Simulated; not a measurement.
# Al3Ru2: tests of the settings, part 2 of 2

Aim, for Al3Ru2: see how the occupation rule and width moves the results.

DFT r2SCAN, scalar-relativistic, plane waves, PAW. Earlier steps stand in the parts before.

### 12 Occupation rule and width: cold 0.3 eV

input.yaml

```yaml
crystal:
  lattice:
    - [-1.538900875, 1.538900875, 7.14310203]
    - [1.538900875, -1.538900875, 7.14310203]
    - [1.538900875, 1.538900875, -7.14310203]
  atoms:
    - { symbol: Al, position: [0.0, 0.0, 0.0] }
    - { symbol: Al, position: [0.80618462, 0.80618462, 0.0] }
    - { symbol: Al, position: [0.19381538, 0.19381538, 0.0] }
    - { symbol: Ru, position: [0.60586857, 0.60586857, 0.0] }
    - { symbol: Ru, position: [0.39413143, 0.39413143, 0.0] }
basis:
  ecutwfc: 500
kpoints:
  mp_grid: { grid: [16, 16, 16] }
hamiltonian:
  xc: r2scan
scf:
  occupations: { method: cold, width: 0.3 }
output:
  forces: true
  stress: true
  eigenvalues: true
```

Launch:

```console
> dft run input.yaml --threads 1 --pin off --max-ram 2560MiB --backend cpu --events-out ev --progress --plain --runs-dir out
```

Log, shortened:

```text
[...]
SCF converged after 7 iterations
Stability not checked: this state was not tested for a lower state beside it, because cold or Methfessel-Paxton smearing, or corrected tetrahedra, fill the levels in a way that the test cannot read (fill_not_monotonic; see scf.lower_state_search)
Free energy (F): -13406.469293 eV
[...]
E sigma→0 (E₀):  -13406.485788 eV
Entropy (-TS):   0.049486 eV (9.897 meV/atom)
Fermi energy:    14.591770 eV
[...]
--- Forces (eV/Å), atoms counted from 1 ---
  atom   1  Al    -0.00000000     0.00000000     0.00000000
  atom   2  Al     0.00000000     0.00000000     0.01794717
  atom   3  Al    -0.00000000     0.00000000    -0.01794717
  atom   4  Ru     0.00000000    -0.00000000     0.04375635
  atom   5  Ru     0.00000000     0.00000000    -0.04375635
[...]
--- Stress (GPa, compression-positive) ---
       -0.213191       0.000000       0.000000
        0.000000      -0.213191      -0.000000
        0.000000      -0.000000      -0.588932
  P = ⅓ Tr σ = -0.3384 GPa (-3.384 kbar)
--- Band table (eV; the first three rows and the last of 349) ---
  k-point 0: bands = ["-59.3421", "-59.3346", "-28.6379", "-28.5652", "-28.5652", "-28.5565", "-28.5565", "-28.5359", "3.7538", "6.8664", "7.1083", "10.8258", "11.1356", "11.4180", "13.1182", "13.1786", "13.1786", "13.7152", "13.7152", "14.3459", "14.4870", "18.3006", "19.6361", [...]
[...]
```

Run time: 32 s. Hardware: 1 thread of Intel Xeon 6975P-C (Granite Rapids), shared host; peak memory 0.96 GiB.

Result: -2681.2972 eV/atom at zero smearing, pressure -0.34 GPa, largest force 0.044 eV/Å and no gap on the mesh.

### 13 Occupation rule and width: cold 0.5 eV

Edit input.yaml of step 12 so:

```diff
@@ -18,3 +18,3 @@
 scf:
-  occupations: { method: cold, width: 0.3 }
+  occupations: { method: cold, width: 0.5 }
 output:
```

Launch:

```console
> dft run input.yaml --threads 1 --pin off --max-ram 2560MiB --backend cpu --events-out ev --progress --plain --runs-dir out
```

Log, shortened:

```text
Warning: RAYON_NUM_THREADS=1 ignored (pool sized by the plan → 1); use --threads N
[...]
[... 4 set-up lines as earlier in the session ...]
[...]
Crystal: 5 atoms, lattice volume = 67.666 Å³
Basis set: ecut = 500 eV, 1735 PW (Γ), FFT grids on a1+a3, a2+a3, a3, exchange–correlation on 96×96×240 points (64 copies of the dense FFT grid, shifted against one another)
Bands: 26, of which v1, the nominal top of the filled ones, is band 21 counted from 1 (20 counted from 0)
[... 2 set-up lines as earlier in the session ...]
k-points: 349 of 4096
[...]
SCF converged after 7 iterations
Stability not checked: this state was not tested for a lower state beside it, because cold or Methfessel-Paxton smearing, or corrected tetrahedra, fill the levels in a way that the test cannot read (fill_not_monotonic; see scf.lower_state_search)
Free energy (F): -13406.416809 eV
[...]
E sigma→0 (E₀):  -13406.477361 eV
Entropy (-TS):   0.181655 eV (36.331 meV/atom)
Fermi energy:    14.574772 eV
[...]
--- Forces (eV/Å), atoms counted from 1 ---
  atom   1  Al    -0.00000000     0.00000000     0.00000000
  atom   2  Al    -0.00000000     0.00000000     0.00422006
  atom   3  Al    -0.00000000    -0.00000000    -0.00422006
  atom   4  Ru     0.00000000     0.00000000     0.05259091
  atom   5  Ru     0.00000000    -0.00000000    -0.05259091
[...]
--- Stress (GPa, compression-positive) ---
       -0.552795      -0.000000       0.000000
       -0.000000      -0.552795       0.000000
        0.000000       0.000000      -0.667299
  P = ⅓ Tr σ = -0.5910 GPa (-5.910 kbar)
--- Band table (eV; the first three rows and the last of 349) ---
[... band rows left out ...]
[...]
```

Wall time 32 s (1 thread of Intel Xeon 6975P-C (Granite Rapids), shared host); peak memory 0.96 GiB.

Read-out: -2681.2955 eV/atom at zero smearing, pressure -0.59 GPa, largest force 0.053 eV/Å and no gap on the mesh.

### 14 Occupation rule and width: tetrahedron

Edit input.yaml of step 13 so:

```diff
@@ -18,3 +18,3 @@
 scf:
-  occupations: { method: cold, width: 0.5 }
+  occupations: { method: tetrahedron }
 output:
```

Launch:

```console
> dft run input.yaml --threads 1 --pin off --max-ram 2560MiB --backend cpu --events-out ev --progress --plain --runs-dir out
```

Log, shortened:

```text
Warning: output.forces, output.stress, relax.cell or npt_langevin: where a Kohn–Sham band that disperses or a degenerate level is filled in part under the method tetrahedron, the forces or the stress that this run publishes need not agree with its energy (scf.occupations.method in the [...]
Warning: RAYON_NUM_THREADS=1 ignored (pool sized by the plan → 1); use --threads N
[...]
[... 4 set-up lines as earlier in the session ...]
[...]
Crystal: 5 atoms, lattice volume = 67.666 Å³
Basis set: ecut = 500 eV, 1735 PW (Γ), FFT grids on a1+a3, a2+a3, a3, exchange–correlation on 96×96×240 points (64 copies of the dense FFT grid, shifted against one another)
Bands: 26, of which v1, the nominal top of the filled ones, is band 21 counted from 1 (20 counted from 0)
[... 1 set-up line as earlier in the session ...]
[...]
SCF iter   7: F=-13406.481957 eV  HF=-13406.481957 eV  |F-HF|=4.81e-9  |Δ(HF+E_count)|=   1.88e-7  Δρ=5.03e-6  dr2=1.48e-8  dr2_τ=7.12e-10  ethr=2.44e-10  ⟨swp⟩=6.3  Hψ=38111  notcnv=0
[...]
SCF converged after 7 iterations
Stability not checked: this state was not tested for a lower state beside it, because cold or Methfessel-Paxton smearing, or corrected tetrahedra, fill the levels in a way that the test cannot read (fill_not_monotonic; see scf.lower_state_search)
Free energy (F): -13406.481957 eV
[...]
E sigma→0 (E₀):  -13406.481957 eV
Entropy (-TS):   -0.000004 eV (-0.001 meV/atom)
Fermi energy:    14.627744 eV
[...]
--- Forces (eV/Å), atoms counted from 1 ---
  atom   1  Al    -0.00000000     0.00000000     0.00000000
  atom   2  Al    -0.00000000     0.00000000    -0.00856355
  atom   3  Al    -0.00000000     0.00000000     0.00856355
  atom   4  Ru     0.00000000     0.00000000    -0.00211817
  atom   5  Ru     0.00000000    -0.00000000     0.00211817
[...]
--- Stress (GPa, compression-positive) ---
       -0.201138       0.000000       0.000000
        0.000000      -0.201138      -0.000000
        0.000000      -0.000000      -0.228675
  P = ⅓ Tr σ = -0.2103 GPa (-2.103 kbar)
--- Band table (eV; the first three rows and the last of 349) ---
[... band rows left out ...]
[...]
```

Wall time 33 s (1 thread of Intel Xeon 6975P-C (Granite Rapids), shared host); peak memory 0.94 GiB.

This run gives -2681.2964 eV/atom at zero smearing, pressure -0.21 GPa, largest force 0.009 eV/Å and no gap on the mesh. The log warns that forces and stress under tetrahedra may miss the energy's slope.

### 15 What the occupation rule and width changes

Energies are per atom, extrapolated to zero smearing, and count from the base run (16×16×16 mesh through Γ, Gaussian smearing of 0.1 eV). Pressure is positive in compression.

```csv
"rule, width (eV)",ΔE (meV/atom),"ΔF, free energy (meV/atom)",pressure (GPa),largest change of a force component (eV/Å),SCF cycles,CPU time
Gaussian 0.1,0.00,0.00,-0.22,0.000,7,42 s
Gaussian 0.02,0.07,0.61,-0.22,0.007,7,33 s
Gaussian 0.2,0.03,-1.68,-0.19,0.013,7,32 s
Gaussian 0.3,0.35,-4.64,-0.13,0.030,7,35 s
Fermi–Dirac 0.1,0.26,-3.28,-0.16,0.022,7,33 s
Methfessel–Paxton 0.02,0.07,0.64,-0.22,0.007,7,33 s
Methfessel–Paxton 0.2,-0.06,0.62,-0.23,0.006,7,32 s
cold 0.01,0.07,0.64,-0.22,0.006,7,36 s
cold 0.1,-0.04,0.52,-0.23,0.006,7,34 s
cold 0.2,-0.29,1.09,-0.26,0.019,7,33 s
cold 0.3,-0.53,3.34,-0.34,0.035,7,33 s
cold 0.5,1.16,13.8,-0.59,0.044,7,32 s
tetrahedron,0.24,0.81,-0.21,0.014,7,33 s
```

The times were taken beside other jobs on the same host; read them as orders of magnitude.

### 16 Outcome

What follows sums up all 2 parts.

| quantity | value |
| --- | --- |
| largest energy shift, occupation rule and width | 1.16 meV/atom at cold 0.5 |

Smearing shifts the free energy by as much as 13.8 meV/atom (cold 0.5); extrapolating to zero width leaves 1.16 at most. For the widths that shift F most, the extrapolation takes out most of the shift. In a metal, forces and stress under tetrahedra need not match the slope of their energy.
